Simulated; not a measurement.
# AlClH6Si2: one molecule under many settings, part 2 of 2

Gaussian basis; the settings change from run to run. The steps go on from the part before.

## Step 7: B2GP-PLYP/def2-SVP

This run has atoms shaken by 0.03 Å, density fitting with cc-pVTZ-jkfit.

Input file in.yaml:

```yaml
crystal:
  periodic: [false, false, false]
  atoms:
    - {symbol: Al, position_ang: [-1.398128, 0.747127, -1.020243]}
    - {symbol: Si, position_ang: [-0.357530, -1.305519, 0.013030]}
    - {symbol: Si, position_ang: [1.311283, 0.120213, 0.853380]}
    - {symbol: Cl, position_ang: [0.668782, 2.024144, -0.071953]}
    - {symbol: H, position_ang: [-1.132591, 0.905778, -2.599174]}
    - {symbol: H, position_ang: [-2.485446, 1.408229, -0.127564]}
    - {symbol: H, position_ang: [0.300692, -2.312903, -0.847316]}
    - {symbol: H, position_ang: [-0.924441, -1.985237, 1.236689]}
    - {symbol: H, position_ang: [1.427268, 0.483411, 2.323968]}
    - {symbol: H, position_ang: [2.755403, 0.037453, 0.293810]}
basis:
  gaussian: {orbitals: def2-SVP, fitting: {mean_field: cc-pVTZ-jkfit}}
hamiltonian: {xc: {name: B2GP-PLYP}}
output: {forces: true}
```

Command:

```bash
> dft run in.yaml --threads 2 --pin off --events-out ev --progress --plain --max-ram 4352MiB
```

The log of the run (excerpt; [...] marks lines left out):

```text
Functional definition: B2GP-PLYP
  name "B2GP-PLYP"
  cite "Karton, Tarnopolsky, Lamère, Schatz & Martin, J. Phys. Chem. A 112, 12868 (2008) doi:10.1021/jp801805p"
  cite "Becke, Phys. Rev. A 38, 3098 (1988) doi:10.1103/PhysRevA.38.3098"
  cite "Lee, Yang & Parr, Phys. Rev. B 37, 785 (1988) doi:10.1103/PhysRevB.37.785"
[...]
664 factors; integrals over basis functions are off by at most 9.1e-2 eV
[...]
mean field -34938.21418066 eV, -1283.9556891669 hartree, gradient 2.0e-6 eV, S^2 0.000000; 0 other end points of the search recorded, 0 dependent functions left out
20 core orbitals not correlated: weight in the atoms' cores, before any rotation towards them, 1.000 or more for the frozen orbitals, at most 0.000 for the correlated occupied ones
reference -34938.21432187 eV, -1283.9556943563 hartree; 12, 12 occupied and 70, 70 virtual orbitals, 664 factors
[...]
Atom 0 at    -1.398128     0.747127    -1.020243 Å, force     0.609976    -0.330006    -0.285799 eV/Å
Atom 1 at    -0.357530    -1.305519     0.013030 Å, force    -0.276235     0.296002     0.392316 eV/Å
Atom 2 at     1.311283     0.120213     0.853380 Å, force     1.390961     0.497363    -0.018681 eV/Å
Atom 3 at     0.668782     2.024144    -0.071953 Å, force    -0.162762    -0.434261     0.087286 eV/Å
Atom 4 at    -1.132591     0.905778    -2.599174 Å, force    -0.205941     0.029721     0.424578 eV/Å
Atom 5 at    -2.485446     1.408229    -0.127564 Å, force    -0.322284     0.182299     0.009797 eV/Å
Atom 6 at     0.300692    -2.312903    -0.847316 Å, force     0.094791    -0.096546    -0.030491 eV/Å
Atom 7 at    -0.924441    -1.985237     1.236689 Å, force     0.057670     0.147755    -0.392631 eV/Å
Atom 8 at     1.427268     0.483411     2.323968 Å, force    -0.164059    -0.228102    -0.625226 eV/Å
Atom 9 at     2.755403     0.037453     0.293810 Å, force    -1.022116    -0.064226     0.438852 eV/Å
Dipole moment:     0.174842    -0.214375     0.194366 e Å
```

Run time: 6 s. Hardware: 2 threads of Arm Neoverse V2, shared host.

Largest force 1.477 eV/Å, dipole 1.62 D.

## Step 8: LC-wPBE/6-31G*

Input file in.yaml:

```yaml
crystal:
  periodic: [false, false, false]
  atoms:
    - {symbol: Al, position_ang: [-1.367000, 0.699784, -0.997965]}
    - {symbol: Si, position_ang: [-0.333382, -1.299182, 0.032976]}
    - {symbol: Si, position_ang: [1.345789, 0.116388, 0.826749]}
    - {symbol: Cl, position_ang: [0.651191, 1.938055, -0.102738]}
    - {symbol: H, position_ang: [-1.170199, 0.915937, -2.556986]}
    - {symbol: H, position_ang: [-2.526291, 1.412616, -0.182512]}
    - {symbol: H, position_ang: [0.319049, -2.334608, -0.816419]}
    - {symbol: H, position_ang: [-0.955458, -1.971799, 1.207369]}
    - {symbol: H, position_ang: [1.381651, 0.471373, 2.267458]}
    - {symbol: H, position_ang: [2.737850, 0.000137, 0.324966]}
basis:
  gaussian: {orbitals: "6-31G*"}
hamiltonian: {xc: {name: LC-wPBE}}
output: {forces: true}
```

Launched as before.

The log of the run (excerpt; [...] marks lines left out):

```text
Functional definition: LC-wPBE
  name "LC-wPBE"
  cite "Vydrov & Scuseria, J. Chem. Phys. 125, 234109 (2006) doi:10.1063/1.2409292"
  cite "Heyd & Scuseria, J. Chem. Phys. 120, 7274 (2004) doi:10.1063/1.1668634"
  cite "Ernzerhof & Perdew, J. Chem. Phys. 109, 3313 (1998) doi:10.1063/1.476928"
  cite "Perdew, Burke & Ernzerhof, Phys. Rev. Lett. 77, 3865 (1996) doi:10.1103/PhysRevLett.77.3865"
  parent pbe
[...]
1111 factors; their error is unknown
371 factors; integrals over basis functions are off by at most 1.3e-5 eV
[...]
mean field -34960.90105258 eV, -1284.7894163325 hartree, gradient 2.5e-5 eV, S^2 0.000000; 0 other end points of the search recorded, 0 dependent functions left out
[...]
reference -34960.90105259 eV, -1284.7894163329 hartree; 32, 32 occupied and 56, 56 virtual orbitals, 1111 factors
Total energy: -34960.90105259 eV, -1284.7894163329 hartree
Atom 0 at    -1.367000     0.699784    -0.997965 Å, force    -0.002686    -0.110404     0.012630 eV/Å
Atom 1 at    -0.333382    -1.299182     0.032976 Å, force     0.045441     0.184719    -0.008949 eV/Å
Atom 2 at     1.345789     0.116388     0.826749 Å, force     0.028988     0.015002     0.010299 eV/Å
Atom 3 at     0.651191     1.938055    -0.102738 Å, force     0.005656    -0.090833     0.031669 eV/Å
Atom 4 at    -1.170199     0.915937    -2.556986 Å, force     0.007394    -0.007008    -0.011408 eV/Å
Atom 5 at    -2.526291     1.412616    -0.182512 Å, force    -0.004848    -0.000320     0.017341 eV/Å
Atom 6 at     0.319049    -2.334608    -0.816419 Å, force    -0.029263     0.030887     0.032657 eV/Å
Atom 7 at    -0.955458    -1.971799     1.207369 Å, force     0.020519     0.018777    -0.046675 eV/Å
Atom 8 at     1.381651     0.471373     2.267458 Å, force    -0.003131    -0.029625    -0.064204 eV/Å
Atom 9 at     2.737850     0.000137     0.324966 Å, force    -0.068067    -0.011196     0.026640 eV/Å
Dipole moment:     0.321880    -0.268807     0.264966 e Å
```

It took 2.5 s on 2 threads of Arm Neoverse V2, shared host.

Largest force 0.190 eV/Å, dipole 2.38 D.

## Step 9: LC-wPBE/def2-SVPD

Options: density fitting with def2-universal-jkfit, a grid of angular degree 11.

Edit in.yaml of step 8 so:

```diff
@@ -14,4 +14,3 @@
 basis:
-  gaussian: {orbitals: "6-31G*"}
+  gaussian: {orbitals: def2-SVPD, fitting: {mean_field: def2-universal-jkfit}, final_grid: {core_spheres: 5, valence_spheres: 4, degree: 11}}
 hamiltonian: {xc: {name: LC-wPBE}}
-output: {forces: true}
```

Same command.

The log of the run (excerpt; [...] marks lines left out):

```text
Functional definition: LC-wPBE
  name "LC-wPBE"
  cite "Vydrov & Scuseria, J. Chem. Phys. 125, 234109 (2006) doi:10.1063/1.2409292"
  cite "Heyd & Scuseria, J. Chem. Phys. 120, 7274 (2004) doi:10.1063/1.1668634"
  cite "Ernzerhof & Perdew, J. Chem. Phys. 109, 3313 (1998) doi:10.1063/1.476928"
  cite "Perdew, Burke & Ernzerhof, Phys. Rev. Lett. 77, 3865 (1996) doi:10.1103/PhysRevLett.77.3865"
  parent pbe
[...]
620 factors; integrals over basis functions are off by at most 3.8e-1 eV
620 factors; integrals over basis functions are off by at most 2.4e-4 eV
[...]
mean field -34952.09056794 eV, -1284.4656369939 hartree, gradient 3.3e-5 eV, S^2 0.000000; 0 other end points of the search recorded, 0 dependent functions left out
reference -34952.09056795 eV, -1284.4656369942 hartree; 32, 32 occupied and 115, 115 virtual orbitals, 620 factors
Total energy: -34952.09056795 eV, -1284.4656369942 hartree
```

Run time: 1.7 s. Hardware: 2 threads of Arm Neoverse V2, shared host; peak memory 0.29 GiB.

## Step 10: PBEsol/cc-pVDZ

Edit in.yaml of step 9 so:

```diff
@@ -14,3 +14,4 @@
 basis:
-  gaussian: {orbitals: def2-SVPD, fitting: {mean_field: def2-universal-jkfit}, final_grid: {core_spheres: 5, valence_spheres: 4, degree: 11}}
-hamiltonian: {xc: {name: LC-wPBE}}
+  gaussian: {orbitals: cc-pVDZ}
+hamiltonian: {xc: {name: PBEsol}}
+output: {forces: true}
```

The command is unchanged.

The log of the run (excerpt; [...] marks lines left out):

```text
Functional definition: PBEsol
  name "PBEsol"
  cite "Perdew et al., Phys. Rev. Lett. 100, 136406 (2008) doi:10.1103/PhysRevLett.100.136406"
  cite "Perdew, Burke & Ernzerhof, Phys. Rev. Lett. 77, 3865 (1996) doi:10.1103/PhysRevLett.77.3865"
  parent pbesol
[...]
1341 factors; their error is unknown
[...]
mean field -34894.04973835 eV, -1282.3326758478 hartree, gradient 1.3e-5 eV, S^2 0.000000; 0 other end points of the search recorded, 0 dependent functions left out
[...]
reference -34894.04978672 eV, -1282.3326776257 hartree; 32, 32 occupied and 70, 70 virtual orbitals, 1341 factors
Total energy: -34894.04978672 eV, -1282.3326776257 hartree
Atom 0 at    -1.367000     0.699784    -0.997965 Å, force     0.048339    -0.170341     0.065498 eV/Å
Atom 1 at    -0.333382    -1.299182     0.032976 Å, force    -0.088765     0.346474    -0.116948 eV/Å
Atom 2 at     1.345789     0.116388     0.826749 Å, force    -0.221151    -0.474499    -0.038013 eV/Å
Atom 3 at     0.651191     1.938055    -0.102738 Å, force    -0.058564     0.522583    -0.179114 eV/Å
Atom 4 at    -1.170199     0.915937    -2.556986 Å, force     0.050346     0.035802    -0.291353 eV/Å
Atom 5 at    -2.526291     1.412616    -0.182512 Å, force    -0.210690     0.131734     0.163636 eV/Å
Atom 6 at     0.319049    -2.334608    -0.816419 Å, force     0.198004    -0.298777    -0.240591 eV/Å
Atom 7 at    -0.955458    -1.971799     1.207369 Å, force    -0.171211    -0.192951     0.345975 eV/Å
Atom 8 at     1.381651     0.471373     2.267458 Å, force     0.008153     0.124977     0.458426 eV/Å
Atom 9 at     2.737850     0.000137     0.324966 Å, force     0.445539    -0.025003    -0.167515 eV/Å
Dipole moment:     0.315108    -0.171209     0.234322 e Å
```

Run time: 2 s. Hardware: 2 threads of Arm Neoverse V2, shared host.

Largest force 0.556 eV/Å, dipole 2.06 D.

## Step 11: All runs side by side

```tsv
level	charge	multiplicity	geometry	functions	energy (eV)	time
wB97/cc-pVTZ-DK	1	2	scaled	220	-35048.600	11 s
MP2/x2c-TZVPPall	-1	2	relaxed	252	-35005.063	2.6 min
BCCD(T)/6-31G	0	1	relaxed	64	-34907.915	1 s
PBE-QIDH/cc-pVTZ-DK	0	1	shaken	220	-35034.832	11 s
B97M-V/STO-3G	0	1	shaken	42	-34570.019	7.5 s
B2GP-PLYP/def2-SVP	0	1	shaken	102	-34942.805	6 s
LC-wPBE/6-31G*	0	1	relaxed	88	-34960.901	2.5 s
LC-wPBE/def2-SVPD	0	1	relaxed	147	-34952.091	1.7 s
PBEsol/cc-pVDZ	0	1	relaxed	102	-34894.050	2 s
```

## Step 12: Results

The summary covers parts 1 to 2.

| quantity | value |
| --- | --- |
| runs | 9 |
| quickest | BCCD(T)/6-31G, 1 s |
| slowest | MP2/x2c-TZVPPall, 2.6 min |
| spread of total energies, same state and geometry | 66.9 eV |
| dipole, same state and geometry | 2.06 to 2.38 D |

Run time spans a factor of 156, from BCCD(T)/6-31G to MP2/x2c-TZVPPall. The jobs differ in tasks and options as well as level. At the PBE0-D4/def2-TZVP geometry and in the same state, runs without warnings or point charges leave forces up to 0.56 eV/Å (PBEsol/cc-pVDZ), against 1.5 eV/Å where the atoms were moved.
